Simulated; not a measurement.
# GaH₂ (doublet): PBE, BLYP, r2SCAN, B97M-V, PBE0, B3LYP, wB97M-V, B2PLYP over vertical spin and charge gaps, def2-QZVPP, part 2 of 3

Gaussian basis; def2-QZVPP, all electrons in the functionals, frozen cores in the correlation of double hybrids and RPA. Earlier steps stand in the parts before.

## Step 14: B97M-V, charge 0, doublet

Contents of in.yaml:

```yaml
crystal:
  periodic: [false, false, false]
  atoms:
    - {symbol: Ga, position_ang: [0.000000, -0.022229, 0.000000]}
    - {symbol: H, position_ang: [0.000000, 0.768845, -1.383112]}
    - {symbol: H, position_ang: [0.000000, 0.768845, 1.383112]}
basis:
  gaussian: {orbitals: "def2-QZVPP.json"}
magnetization: {spin_polarized: true, initial_magnetization: 1}
hamiltonian: {xc: {name: B97M-V}}
```

Command:

```bash
> dft run in.yaml --threads 2 --pin off --events-out ev --progress --plain --max-ram 24576MiB --backend cuda --devices 0, --max-vram 18GiB
```

Output, cut to the lines that bear on the results:

```text
Functional definition: B97M-V
  name "B97M-V"
  cite "Mardirossian & Head-Gordon, J. Chem. Phys. 142, 074111 (2015) doi:10.1063/1.4907719"
  cite "Becke, J. Chem. Phys. 107, 8554 (1997) doi:10.1063/1.475007"
  cite "Vydrov & Van Voorhis, J. Chem. Phys. 133, 244103 (2010) doi:10.1063/1.3521275"
  # Of w^i u^j: cxij and so on, Table III.
[...]
  gx(w, u) = cx00 + cx01*u + cx02*u^2 + (cx10 + cx11*u)*w
[...]
  gos(w, u) = cos00 + cos01*u + cos03*u^3 + cos10*w + cos32*w^3*u^2
[...]
      + integral(e_c_pw_mod_opposite_spin*gos(b97_w_opposite, b97_u_opposite)) + vv10(b, c)
641 factors; their error is unknown
[...]
mean field -52399.93558510 eV, -1925.6621148005 hartree, gradient 2.1e-5 eV, S^2 0.751372; 0 other end points of the search recorded, 0 dependent functions left out
reference -52399.93564975 eV, -1925.6621171762 hartree; 17, 16 occupied and 132, 133 virtual orbitals, 641 factors
Total energy: -52399.93564975 eV, -1925.6621171762 hartree
```

Run time: 3.8 s. Hardware: 1 × H100 (card shared with other runs) with 2 threads of AMD EPYC 7R13, shared host; peak host memory 0.79 GiB.

From the report: ⟨S²⟩ of the determinant 0.751 (pure doublet: 0.75).

## Step 15: B97M-V, charge 0, quartet

Edit in.yaml of step 14 so:

```diff
@@ -8,3 +8,3 @@
   gaussian: {orbitals: "def2-QZVPP.json"}
-magnetization: {spin_polarized: true, initial_magnetization: 1}
+magnetization: {spin_polarized: true, initial_magnetization: 3}
 hamiltonian: {xc: {name: B97M-V}}
```

Same command.

Output, cut to the lines that bear on the results:

```text
Functional definition: B97M-V
  name "B97M-V"
  cite "Mardirossian & Head-Gordon, J. Chem. Phys. 142, 074111 (2015) doi:10.1063/1.4907719"
  cite "Becke, J. Chem. Phys. 107, 8554 (1997) doi:10.1063/1.475007"
  cite "Vydrov & Van Voorhis, J. Chem. Phys. 133, 244103 (2010) doi:10.1063/1.3521275"
  # Of w^i u^j: cxij and so on, Table III.
[...]
  gx(w, u) = cx00 + cx01*u + cx02*u^2 + (cx10 + cx11*u)*w
[...]
  gos(w, u) = cos00 + cos01*u + cos03*u^3 + cos10*w + cos32*w^3*u^2
[...]
      + integral(e_c_pw_mod_opposite_spin*gos(b97_w_opposite, b97_u_opposite)) + vv10(b, c)
641 factors; their error is unknown
[...]
mean field -52395.19560622 eV, -1925.4879237894 hartree, gradient 1.0e-5 eV, S^2 3.755700; 0 other end points of the search recorded, 0 dependent functions left out
reference -52395.19567159 eV, -1925.4879261918 hartree; 18, 15 occupied and 131, 134 virtual orbitals, 641 factors
Total energy: -52395.19567159 eV, -1925.4879261918 hartree
```

Wall time 5.5 s (1 × H100 (card shared with other runs) with 2 threads of AMD EPYC 7R13, shared host); peak host memory 0.79 GiB.

From the report: ⟨S²⟩ of the determinant 3.756 (pure quartet: 3.75).

From charge 0, doublet: +457.3 kJ/mol.

## Step 16: B97M-V, charge 1, singlet

Edit in.yaml of step 15 so:

```diff
@@ -8,3 +8,3 @@
   gaussian: {orbitals: "def2-QZVPP.json"}
-magnetization: {spin_polarized: true, initial_magnetization: 3}
+total_charge: 1
 hamiltonian: {xc: {name: B97M-V}}
```

The command is unchanged.

Output, cut to the lines that bear on the results:

```text
Functional definition: B97M-V
  name "B97M-V"
  cite "Mardirossian & Head-Gordon, J. Chem. Phys. 142, 074111 (2015) doi:10.1063/1.4907719"
  cite "Becke, J. Chem. Phys. 107, 8554 (1997) doi:10.1063/1.475007"
  cite "Vydrov & Van Voorhis, J. Chem. Phys. 133, 244103 (2010) doi:10.1063/1.3521275"
  # Of w^i u^j: cxij and so on, Table III.
[...]
  gx(w, u) = cx00 + cx01*u + cx02*u^2 + (cx10 + cx11*u)*w
[...]
  gos(w, u) = cos00 + cos01*u + cos03*u^3 + cos10*w + cos32*w^3*u^2
[...]
      + integral(e_c_pw_mod_opposite_spin*gos(b97_w_opposite, b97_u_opposite)) + vv10(b, c)
641 factors; their error is unknown
[...]
mean field -52391.93882914 eV, -1925.3682394392 hartree, gradient 1.4e-5 eV, S^2 0.000000; 0 other end points of the search recorded, 0 dependent functions left out
reference -52391.93888116 eV, -1925.3682413508 hartree; 16, 16 occupied and 133, 133 virtual orbitals, 641 factors
Total energy: -52391.93888116 eV, -1925.3682413508 hartree
```

It took 7.5 s on 1 × H100 (card shared with other runs) with 2 threads of AMD EPYC 7R13, shared host; peak host memory 0.75 GiB.

From charge 0, doublet: +771.6 kJ/mol.

## Step 17: B97M-V, charge 1, triplet

Edit in.yaml of step 16 so:

```diff
@@ -9,2 +9,3 @@
 total_charge: 1
+magnetization: {spin_polarized: true, initial_magnetization: 2}
 hamiltonian: {xc: {name: B97M-V}}
```

Same command.

Output, cut to the lines that bear on the results:

```text
Functional definition: B97M-V
  name "B97M-V"
  cite "Mardirossian & Head-Gordon, J. Chem. Phys. 142, 074111 (2015) doi:10.1063/1.4907719"
  cite "Becke, J. Chem. Phys. 107, 8554 (1997) doi:10.1063/1.475007"
  cite "Vydrov & Van Voorhis, J. Chem. Phys. 133, 244103 (2010) doi:10.1063/1.3521275"
  # Of w^i u^j: cxij and so on, Table III.
[...]
  gx(w, u) = cx00 + cx01*u + cx02*u^2 + (cx10 + cx11*u)*w
[...]
  gos(w, u) = cos00 + cos01*u + cos03*u^3 + cos10*w + cos32*w^3*u^2
[...]
      + integral(e_c_pw_mod_opposite_spin*gos(b97_w_opposite, b97_u_opposite)) + vv10(b, c)
641 factors; their error is unknown
[...]
mean field -52388.79343492 eV, -1925.2526483336 hartree, gradient 7.2e-6 eV, S^2 2.008068; 0 other end points of the search recorded, 0 dependent functions left out
reference -52388.79349788 eV, -1925.2526506475 hartree; 17, 15 occupied and 132, 134 virtual orbitals, 641 factors
Total energy: -52388.79349788 eV, -1925.2526506475 hartree
```

Run time: 5.5 s. Hardware: 1 × H100 (card shared with other runs) with 2 threads of AMD EPYC 7R13, shared host; peak host memory 0.8 GiB.

From the report: ⟨S²⟩ of the determinant 2.008 (pure triplet: 2.00).

From charge 0, doublet: +1075.1 kJ/mol.

## Step 18: PBE0, charge 0, doublet

Edit in.yaml of step 17 so:

```diff
@@ -8,4 +8,4 @@
   gaussian: {orbitals: "def2-QZVPP.json"}
-total_charge: 1
-magnetization: {spin_polarized: true, initial_magnetization: 2}
-hamiltonian: {xc: {name: B97M-V}}
+magnetization: {spin_polarized: true, initial_magnetization: 1}
+hamiltonian: {xc: {name: PBE0}}
+output: {orbitals: {seedname: orbitals}}
```

The command is unchanged.

Output, cut to the lines that bear on the results:

```text
Functional definition: PBE0
  name "PBE0"
  cite "Adamo & Barone, J. Chem. Phys. 110, 6158 (1999) doi:10.1063/1.478522"
  cite "Perdew, Burke & Ernzerhof, Phys. Rev. Lett. 77, 3865 (1996) doi:10.1103/PhysRevLett.77.3865"
  parent pbe
[...]
708 factors; their error is unknown
[...]
mean field -52402.99106516 eV, -1925.7744016215 hartree, gradient 4.0e-5 eV, S^2 0.752425; 0 other end points of the search recorded, 0 dependent functions left out
reference -52402.99109901 eV, -1925.7744028653 hartree; 17, 16 occupied and 132, 133 virtual orbitals, 708 factors
Total energy: -52402.99109901 eV, -1925.7744028653 hartree
```

Wall time 3 s (1 × H100 (card shared with other runs) with 2 threads of AMD EPYC 7R13, shared host); peak host memory 0.76 GiB.

From the report: ⟨S²⟩ of the determinant 0.752 (pure doublet: 0.75).

## Step 19: PBE0, charge 0, quartet

Edit in.yaml of step 18 so:

```diff
@@ -8,3 +8,3 @@
   gaussian: {orbitals: "def2-QZVPP.json"}
-magnetization: {spin_polarized: true, initial_magnetization: 1}
+magnetization: {spin_polarized: true, initial_magnetization: 3}
 hamiltonian: {xc: {name: PBE0}}
```

Same command.

Output, cut to the lines that bear on the results:

```text
Functional definition: PBE0
  name "PBE0"
  cite "Adamo & Barone, J. Chem. Phys. 110, 6158 (1999) doi:10.1063/1.478522"
  cite "Perdew, Burke & Ernzerhof, Phys. Rev. Lett. 77, 3865 (1996) doi:10.1103/PhysRevLett.77.3865"
  parent pbe
[...]
708 factors; their error is unknown
[...]
mean field -52398.66159914 eV, -1925.6152966800 hartree, gradient 4.6e-5 eV, S^2 3.761277; 0 other end points of the search recorded, 0 dependent functions left out
reference -52398.66163432 eV, -1925.6152979728 hartree; 18, 15 occupied and 131, 134 virtual orbitals, 708 factors
Total energy: -52398.66163432 eV, -1925.6152979728 hartree
```

Run time: 4.9 s. Hardware: 1 × H100 (card shared with other runs) with 2 threads of AMD EPYC 7R13, shared host; peak host memory 0.76 GiB.

From the report: ⟨S²⟩ of the determinant 3.761 (pure quartet: 3.75).

From charge 0, doublet: +417.7 kJ/mol.

## Step 20: PBE0, charge 1, singlet

Edit in.yaml of step 19 so:

```diff
@@ -8,3 +8,3 @@
   gaussian: {orbitals: "def2-QZVPP.json"}
-magnetization: {spin_polarized: true, initial_magnetization: 3}
+total_charge: 1
 hamiltonian: {xc: {name: PBE0}}
```

The command is unchanged.

Output, cut to the lines that bear on the results:

```text
Functional definition: PBE0
  name "PBE0"
  cite "Adamo & Barone, J. Chem. Phys. 110, 6158 (1999) doi:10.1063/1.478522"
  cite "Perdew, Burke & Ernzerhof, Phys. Rev. Lett. 77, 3865 (1996) doi:10.1103/PhysRevLett.77.3865"
  parent pbe
[...]
708 factors; their error is unknown
[...]
mean field -52394.98753869 eV, -1925.4802774489 hartree, gradient 2.7e-5 eV, S^2 0.000000; 0 other end points of the search recorded, 0 dependent functions left out
reference -52394.98756636 eV, -1925.4802784655 hartree; 16, 16 occupied and 133, 133 virtual orbitals, 708 factors
Total energy: -52394.98756636 eV, -1925.4802784655 hartree
```

It took 5.5 s on 1 × H100 (card shared with other runs) with 2 threads of AMD EPYC 7R13, shared host; peak host memory 0.76 GiB.

From charge 0, doublet: +772.2 kJ/mol.

## Step 21: PBE0, charge 1, triplet

Edit in.yaml of step 20 so:

```diff
@@ -9,2 +9,3 @@
 total_charge: 1
+magnetization: {spin_polarized: true, initial_magnetization: 2}
 hamiltonian: {xc: {name: PBE0}}
```

Launched as before.

Output, cut to the lines that bear on the results:

```text
Functional definition: PBE0
  name "PBE0"
  cite "Adamo & Barone, J. Chem. Phys. 110, 6158 (1999) doi:10.1063/1.478522"
  cite "Perdew, Burke & Ernzerhof, Phys. Rev. Lett. 77, 3865 (1996) doi:10.1103/PhysRevLett.77.3865"
  parent pbe
[...]
708 factors; their error is unknown
[...]
mean field -52392.16087671 eV, -1925.3763995369 hartree, gradient 8.6e-6 eV, S^2 2.018122; 0 other end points of the search recorded, 0 dependent functions left out
reference -52392.16090932 eV, -1925.3764007355 hartree; 17, 15 occupied and 132, 134 virtual orbitals, 708 factors
Total energy: -52392.16090932 eV, -1925.3764007355 hartree
```

It took 6 s on 1 × H100 (card shared with other runs) with 2 threads of AMD EPYC 7R13, shared host; peak host memory 0.77 GiB.

From the report: ⟨S²⟩ of the determinant 2.018 (pure triplet: 2.00).

From charge 0, doublet: +1045.0 kJ/mol.

## Step 22: B3LYP, charge 0, doublet

Contents of in.yaml:

```yaml
crystal:
  periodic: [false, false, false]
  atoms:
    - {symbol: Ga, position_ang: [0.000000, -0.022229, 0.000000]}
    - {symbol: H, position_ang: [0.000000, 0.768845, -1.383112]}
    - {symbol: H, position_ang: [0.000000, 0.768845, 1.383112]}
basis:
  gaussian: {orbitals: "def2-QZVPP.json"}
magnetization: {spin_polarized: true, initial_magnetization: 1}
hamiltonian: {xc: {name: B3LYP}}
```

Launched as before.

Output, cut to the lines that bear on the results:

```text
Functional definition: B3LYP
  name "B3LYP"
  cite "Stephens, Devlin, Chabalowski & Frisch, J. Phys. Chem. 98, 11623 (1994) doi:10.1021/j100096a001"
  cite "Becke, Phys. Rev. A 38, 3098 (1988) doi:10.1103/PhysRevA.38.3098"
  cite "Lee, Yang & Parr, Phys. Rev. B 37, 785 (1988) doi:10.1103/PhysRevB.37.785"
  cite "Vosko, Wilk & Nusair, Can. J. Phys. 58, 1200 (1980) doi:10.1139/p80-159"
[...]
703 factors; their error is unknown
[...]
mean field -52411.56024437 eV, -1926.0893131491 hartree, gradient 8.1e-5 eV, S^2 0.752236; 0 other end points of the search recorded, 0 dependent functions left out
reference -52411.56045370 eV, -1926.0893208417 hartree; 17, 16 occupied and 132, 133 virtual orbitals, 703 factors
Total energy: -52411.56045370 eV, -1926.0893208417 hartree
```

Wall time 4.8 s (1 × H100 (card shared with other runs) with 2 threads of AMD EPYC 7R13, shared host); peak host memory 0.76 GiB.

From the report: ⟨S²⟩ of the determinant 0.752 (pure doublet: 0.75).

## Step 23: B3LYP, charge 0, quartet

Edit in.yaml of step 22 so:

```diff
@@ -8,3 +8,3 @@
   gaussian: {orbitals: "def2-QZVPP.json"}
-magnetization: {spin_polarized: true, initial_magnetization: 1}
+magnetization: {spin_polarized: true, initial_magnetization: 3}
 hamiltonian: {xc: {name: B3LYP}}
```

Same command.

Output, cut to the lines that bear on the results:

```text
Functional definition: B3LYP
  name "B3LYP"
  cite "Stephens, Devlin, Chabalowski & Frisch, J. Phys. Chem. 98, 11623 (1994) doi:10.1021/j100096a001"
  cite "Becke, Phys. Rev. A 38, 3098 (1988) doi:10.1103/PhysRevA.38.3098"
  cite "Lee, Yang & Parr, Phys. Rev. B 37, 785 (1988) doi:10.1103/PhysRevB.37.785"
  cite "Vosko, Wilk & Nusair, Can. J. Phys. 58, 1200 (1980) doi:10.1139/p80-159"
[...]
703 factors; their error is unknown
[...]
mean field -52407.08181823 eV, -1925.9247340241 hartree, gradient 2.3e-5 eV, S^2 3.759223; 0 other end points of the search recorded, 0 dependent functions left out
reference -52407.08202157 eV, -1925.9247414966 hartree; 18, 15 occupied and 131, 134 virtual orbitals, 703 factors
Total energy: -52407.08202157 eV, -1925.9247414966 hartree
```

It took 3.9 s on 1 × H100 (card shared with other runs) with 2 threads of AMD EPYC 7R13, shared host; peak host memory 0.76 GiB.

From the report: ⟨S²⟩ of the determinant 3.759 (pure quartet: 3.75).

From charge 0, doublet: +432.1 kJ/mol.

## Step 24: B3LYP, charge 1, singlet

Edit in.yaml of step 23 so:

```diff
@@ -8,3 +8,3 @@
   gaussian: {orbitals: "def2-QZVPP.json"}
-magnetization: {spin_polarized: true, initial_magnetization: 3}
+total_charge: 1
 hamiltonian: {xc: {name: B3LYP}}
```

Same command.

Output, cut to the lines that bear on the results:

```text
Functional definition: B3LYP
  name "B3LYP"
  cite "Stephens, Devlin, Chabalowski & Frisch, J. Phys. Chem. 98, 11623 (1994) doi:10.1021/j100096a001"
  cite "Becke, Phys. Rev. A 38, 3098 (1988) doi:10.1103/PhysRevA.38.3098"
  cite "Lee, Yang & Parr, Phys. Rev. B 37, 785 (1988) doi:10.1103/PhysRevB.37.785"
  cite "Vosko, Wilk & Nusair, Can. J. Phys. 58, 1200 (1980) doi:10.1139/p80-159"
[...]
703 factors; their error is unknown
[...]
mean field -52403.49366805 eV, -1925.7928719369 hartree, gradient 1.9e-5 eV, S^2 0.000000; 0 other end points of the search recorded, 0 dependent functions left out
reference -52403.49386843 eV, -1925.7928793008 hartree; 16, 16 occupied and 133, 133 virtual orbitals, 703 factors
Total energy: -52403.49386843 eV, -1925.7928793008 hartree
```

Wall time 5.5 s (1 × H100 (card shared with other runs) with 2 threads of AMD EPYC 7R13, shared host); peak host memory 0.76 GiB.

From charge 0, doublet: +778.3 kJ/mol.

## Step 25: B3LYP, charge 1, triplet

Edit in.yaml of step 24 so:

```diff
@@ -9,2 +9,3 @@
 total_charge: 1
+magnetization: {spin_polarized: true, initial_magnetization: 2}
 hamiltonian: {xc: {name: B3LYP}}
```

The command is unchanged.

Output, cut to the lines that bear on the results:

```text
Functional definition: B3LYP
  name "B3LYP"
  cite "Stephens, Devlin, Chabalowski & Frisch, J. Phys. Chem. 98, 11623 (1994) doi:10.1021/j100096a001"
  cite "Becke, Phys. Rev. A 38, 3098 (1988) doi:10.1103/PhysRevA.38.3098"
  cite "Lee, Yang & Parr, Phys. Rev. B 37, 785 (1988) doi:10.1103/PhysRevB.37.785"
  cite "Vosko, Wilk & Nusair, Can. J. Phys. 58, 1200 (1980) doi:10.1139/p80-159"
[...]
703 factors; their error is unknown
[...]
mean field -52400.64922927 eV, -1925.6883407399 hartree, gradient 3.5e-5 eV, S^2 2.013841; 0 other end points of the search recorded, 0 dependent functions left out
reference -52400.64943004 eV, -1925.6883481182 hartree; 17, 15 occupied and 132, 134 virtual orbitals, 703 factors
Total energy: -52400.64943004 eV, -1925.6883481182 hartree
```

Run time: 4.4 s. Hardware: 1 × H100 (card shared with other runs) with 2 threads of AMD EPYC 7R13, shared host; peak host memory 0.77 GiB.

From the report: ⟨S²⟩ of the determinant 2.014 (pure triplet: 2.00).

From charge 0, doublet: +1052.8 kJ/mol.

[end of part 2 of 3]
